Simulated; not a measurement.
# C₂H₇AlO₂: one molecule under many settings, part 2 of 2

Gaussian basis; the settings change from run to run. The steps go on from the part before.

### Step 9. r2SCAN50/6-31G*

This run has coordinates scaled by 1.12, D4 dispersion.

The input, in.yaml:

```yaml
crystal:
  periodic: [false, false, false]
  atoms:
    - {symbol: C, position_ang: [-1.799810, -0.619635, 0.621956]}
    - {symbol: C, position_ang: [-0.580078, -0.638196, -0.580606]}
    - {symbol: Al, position_ang: [1.196823, 0.548622, -0.133708]}
    - {symbol: O, position_ang: [2.698919, 0.709123, -1.292813]}
    - {symbol: O, position_ang: [1.280758, 1.493583, 1.510876]}
    - {symbol: H, position_ang: [-2.209214, 0.514220, 0.830999]}
    - {symbol: H, position_ang: [-2.763889, -1.306257, 0.304301]}
    - {symbol: H, position_ang: [-1.384047, -1.042567, 1.692097]}
    - {symbol: H, position_ang: [-0.218507, -1.792286, -0.800862]}
    - {symbol: H, position_ang: [-1.035791, -0.248545, -1.653724]}
    - {symbol: H, position_ang: [2.775450, 0.228796, -2.245197]}
    - {symbol: H, position_ang: [2.125626, 2.091430, 1.784762]}
basis:
  gaussian: {orbitals: "6-31G*"}
hamiltonian: {xc: {name: r2SCAN50}, dispersion: d4}
output: {forces: true}
```

Command:

```
dft run in.yaml --threads 4 --pin off --events-out ev --progress --plain --max-ram 10444MiB
```

The log of the run, shortened:

```text
Functional definition: r2SCAN50
  name "r2SCAN50"
  cite "Bursch, Neugebauer, Ehlert & Grimme, J. Chem. Phys. 156, 134105 (2022) doi:10.1063/5.0086040"
  cite "Furness, Kaplan, Ning, Perdew & Sun, J. Phys. Chem. Lett. 11, 8208 (2020) doi:10.1021/acs.jpclett.0c02405"
  cite "Furness, Kaplan, Ning, Perdew & Sun, J. Phys. Chem. Lett. 11, 9248 (2020) doi:10.1021/acs.jpclett.0c03077"
  parent r2scan
[...]
927 factors; integrals over basis functions are off by at most 7.7e-4 eV
[...]
mean field -12871.98736076 eV, -473.0368105616 hartree, gradient 3.0e-5 eV, S^2 0.000000; 0 other end points of the search recorded, 0 dependent functions left out
[...]
reference -12871.98736885 eV, -473.0368108587 hartree; 24, 24 occupied and 69, 69 virtual orbitals, 927 factors
Total energy: -12872.05262088 eV, -473.0392088267 hartree
[...]
Atom 2 at     1.196823     0.548622    -0.133708 Å, force     1.110233     0.821350     0.429386 eV/Å
Atom 3 at     2.698919     0.709123    -1.292813 Å, force    -2.252141    -2.063972    -1.597277 eV/Å
Atom 4 at     1.280758     1.493583     1.510876 Å, force     3.090050     0.605512    -1.886483 eV/Å
Atom 5 at    -2.209214     0.514220     0.830999 Å, force     1.270061    -3.204637    -0.723916 eV/Å
Atom 6 at    -2.763889    -1.306257     0.304301 Å, force     2.828270     1.922665     0.766302 eV/Å
Atom 7 at    -1.384047    -1.042567     1.692097 Å, force    -1.052928     1.178056    -3.148462 eV/Å
Atom 8 at    -0.218507    -1.792286    -0.800862 Å, force    -1.078559     3.168002     0.733046 eV/Å
Atom 9 at    -1.035791    -0.248545    -1.653724 Å, force     1.148260    -1.037404     3.056511 eV/Å
Atom 10 at     2.775450     0.228796    -2.245197 Å, force    -0.701977     1.899232     4.152163 eV/Å
Atom 11 at     2.125626     2.091430     1.784762 Å, force    -3.434102    -2.659533    -1.532153 eV/Å
Dipole moment:    -0.048037    -0.200506    -0.320686 e Å
```

Wall time 2.3 s (4 threads of Arm Neoverse V1, shared host).

Largest force 4.620 eV/Å, dipole 1.83 D.

### Step 10. wB97X/x2c-TZVPPall

This run has atoms shaken by 0.08 Å, a grid of angular degree 47.

The input, in.yaml:

```yaml
crystal:
  periodic: [false, false, false]
  atoms:
    - {symbol: C, position_ang: [-1.693236, -0.549486, 0.494072]}
    - {symbol: C, position_ang: [-0.519972, -0.480538, -0.495208]}
    - {symbol: Al, position_ang: [0.956066, 0.513764, -0.110978]}
    - {symbol: O, position_ang: [2.439288, 0.531051, -1.271730]}
    - {symbol: O, position_ang: [1.218772, 1.335594, 1.358349]}
    - {symbol: H, position_ang: [-1.917064, 0.545774, 0.868820]}
    - {symbol: H, position_ang: [-2.452524, -1.223477, 0.325546]}
    - {symbol: H, position_ang: [-1.164327, -0.828346, 1.608396]}
    - {symbol: H, position_ang: [0.036846, -1.515287, -0.725114]}
    - {symbol: H, position_ang: [-0.978275, -0.279956, -1.629234]}
    - {symbol: H, position_ang: [2.514543, 0.120213, -1.979999]}
    - {symbol: H, position_ang: [1.867145, 1.783470, 1.651561]}
basis:
  gaussian: {orbitals: x2c-TZVPPall, final_grid: {core_spheres: 20, valence_spheres: 16, degree: 47}}
hamiltonian: {xc: {name: wB97X}}
output: {forces: true}
```

Launched as before.

The log of the run, shortened:

```text
Functional definition: wB97X
  name "wB97X"
  cite "Chai & Head-Gordon, J. Chem. Phys. 128, 084106 (2008) doi:10.1063/1.2834918"
  cite "Becke, J. Chem. Phys. 107, 8554 (1997) doi:10.1063/1.475007"
[...]
  # The coefficients of nought are those of the uniform gas.
[...]
      + exact_x_lr(omega)
[...]
      + integral(e_c_pw_opposite_spin*poly(b97_u_opposite, 1, cos1, cos2, cos3, cos4))
1342 factors; their error is unknown
342 factors; integrals over basis functions are off by at most 1.1e-5 eV
[...]
mean field -12896.79410455 eV, -473.9484415811 hartree, gradient 5.6e-5 eV, S^2 0.000000; 0 other end points of the search recorded, 0 dependent functions left out
[...]
reference -12896.79406528 eV, -473.9484401381 hartree; 24, 24 occupied and 240, 240 virtual orbitals, 1342 factors
Total energy: -12896.79406528 eV, -473.9484401381 hartree
Relativity: scalar
[...]
Atom 2 at     0.956066     0.513764    -0.110978 Å, force     4.410747     1.541089    -1.108192 eV/Å
Atom 3 at     2.439288     0.531051    -1.271730 Å, force    -3.378794     5.877816    11.979952 eV/Å
Atom 4 at     1.218772     1.335594     1.358349 Å, force    -7.397192    -5.210222    -3.753904 eV/Å
Atom 5 at    -1.917064     0.545774     0.868820 Å, force    -0.578088    -2.158121    -1.414886 eV/Å
Atom 6 at    -2.452524    -1.223477     0.325546 Å, force    -1.903220    -1.032041    -0.521251 eV/Å
Atom 7 at    -1.164327    -0.828346     1.608396 Å, force    -1.524352     0.073295    -2.919793 eV/Å
Atom 8 at     0.036846    -1.515287    -0.725114 Å, force    -1.419478     1.665360     0.751574 eV/Å
Atom 9 at    -0.978275    -0.279956    -1.629234 Å, force     1.342958    -0.219418     2.812686 eV/Å
Atom 10 at     2.514543     0.120213    -1.979999 Å, force     0.902469    -5.830933    -9.994475 eV/Å
Atom 11 at     1.867145     1.783470     1.651561 Å, force     7.112994     4.855126     3.133791 eV/Å
Dipole moment:    -0.258784    -0.163072    -0.101598 e Å
```

It took 8 s on 4 threads of Arm Neoverse V1, shared host; peak memory 0.85 GiB.

Largest force 13.765 eV/Å, dipole 1.55 D.

### Step 11. The runs in one table

```csv
level,charge,multiplicity,geometry,functions,energy (eV),time
HSE06/aug-cc-pVTZ,0,1,relaxed,395,-12874.834,12 s
PBE-QIDH/def2-TZVPD,0,3,relaxed,260,-12865.806,66 s
B97M-V/6-31G*,1,2,"relaxed, point charge",93,-12872.147,21 s
PBE0-DH/cc-pVTZ,-1,2,shaken,252,-12865.408,40 s
r2SCANh/ANO-RCC-VTZP,0,1,relaxed,252,-12897.089,15 s
wB97X-V/cc-pVDZ,0,1,relaxed,109,-12893.341,5.5 s
PBEsol/cc-pVDZ,0,1,relaxed,109,-12834.463,0.96 s
r2SCAN50/6-31G*,0,1,scaled,93,-12872.053,2.3 s
wB97X/x2c-TZVPPall,0,1,shaken,264,-12896.794,8 s
```

### Step 12. Outcome

The summary covers parts 1 to 2.

```
                                         quantity                      value
                                             runs                          9
                                         quickest     PBEsol/cc-pVDZ, 0.96 s
                                          slowest  PBE-QIDH/def2-TZVPD, 66 s
spread of total energies, same state and geometry                    62.6 eV
                  dipole, same state and geometry             1.36 to 1.46 D
```

In words: PBE-QIDH/def2-TZVPD took 69 times as long as PBEsol/cc-pVDZ. The jobs differ in tasks and options as well as level. Total energies at one charge and spin differ by 63 eV between levels, so only differences within one level mean anything. Some of these runs are scalar-relativistic and others not, which shifts the totals of all-electron atoms past neon by eV; core potentials, where a basis has them, take the core out of the total altogether. At the PBE0-D4/def2-TZVP geometry and in the same state, runs without warnings or point charges leave forces up to 1.01 eV/Å (PBEsol/cc-pVDZ), against 13.8 eV/Å where the atoms were moved. At that geometry and state the dipole changes by 7 % between the lowest and highest value.
